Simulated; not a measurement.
Runs of the program on Cu3O2. It takes space group I4/mmm (No. 139, tetragonal). Conventional cell: a = 4.046 Å, b = 4.046 Å, c = 7.347 Å, α = 90.00°, β = 90.00°, γ = 90.00°. Cu (site symmetry 4/mmm) is surrounded by 4 O at 2.02 Å. Cu (site symmetry -4m2) has 2 O at 1.84 Å as nearest neighbours. O (site symmetry mmm) has 4 Cu at 1.84 to 2.02 Å as nearest neighbours. The cell comes from a database or a generator and needn't be the stable form of this composition.

| task | level | potentials or basis | k mesh | cutoff (eV) | smearing | basis error allowed | mesh quality | gap on the mesh (eV) | pressure (GPa) |
| --- | --- | --- | --- | --- | --- | --- | --- | --- | --- |
| band structure | LDA | all-electron LAPW, scalar-relativistic | 9 × 9 × 9 | 462 | fermi-dirac 0.05 eV | 0.002 eV/atom | not flagged | - | (a) |
| single point | PBEsol | all-electron LAPW, scalar-relativistic | 5 × 5 × 5 | 462 | fermi-dirac 0.03 eV | 0.002 eV/atom | coarse | none | -6.1 |
| single point | PBEsol | all-electron LAPW, scalar-relativistic | 9 × 9 × 9 | 499 | fermi-dirac 0.05 eV | 0.001 eV/atom | not flagged | none | -6.2 |
| phonons | PBEsol | all-electron LAPW, scalar-relativistic | 9 × 9 × 9 | 493 | fermi-dirac 0.05 eV | 0.002 eV/atom | not flagged | none | - |
| density of states | PBEsol | all-electron PAW datasets made for the crystal | 9 × 9 × 9 | 540 | fermi-dirac 0.05 eV | - | not flagged | none | -6.2 |
| band structure | PBEsol | all-electron LAPW, scalar-relativistic | 9 × 9 × 9 | 462 | fermi-dirac 0.05 eV | 0.002 eV/atom | not flagged | - | -6.2 |
| band structure | PBE | all-electron LAPW, scalar-relativistic | 9 × 9 × 9 | 462 | fermi-dirac 0.05 eV | 0.002 eV/atom | not flagged | - | 0.7 |

Alike in all rows: no spin polarisation; cell as given.

**Question.** Estimate the missing entries.

**Answer.** (a) -11.6.

Caveats: some runs use coarse meshes; an odd number of electrons without spin polarisation forces a metal; a magnetic or distorted state may lie lower; the run has no spin polarisation; semilocal functionals often make such compounds metallic where correlation or magnetic order opens a gap, which also shifts bond lengths; the k mesh is thin for a metal, which can move the energy by tens of meV per atom (some runs); a metal's response needs a denser mesh (some runs); the program warned that the printed levels may be off, so bands, gaps and densities of states are rough (some runs).

A k mesh can miss the band edges.

A gap of «none» marks a metal or a gap under the smearing width.

Not every run made on this cell is shown here.

Cost: 7 timed runs behind this took 28 s to 22 min of wall time each (median 30 s), on 4 threads of Arm Neoverse V2 or Intel Xeon at 2.5 GHz (Skylake/Cascade Lake). Of these: LDA band structure (5 atoms), 28 s; PBEsol band structure (5 atoms), 29 s; PBE band structure (5 atoms), 29 s; PBEsol single point (2 runs, 5 atoms), 30 to 31 s each; PBEsol phonon run, 22 min. Launch command: `dft run input.yaml --threads 4 --pin off --max-ram 12288MiB --backend cpu --events-out ev --progress --plain --runs-dir out`. This isn't a like-for-like benchmark. The hosts were shared, so the times are rough. The program was a development build.
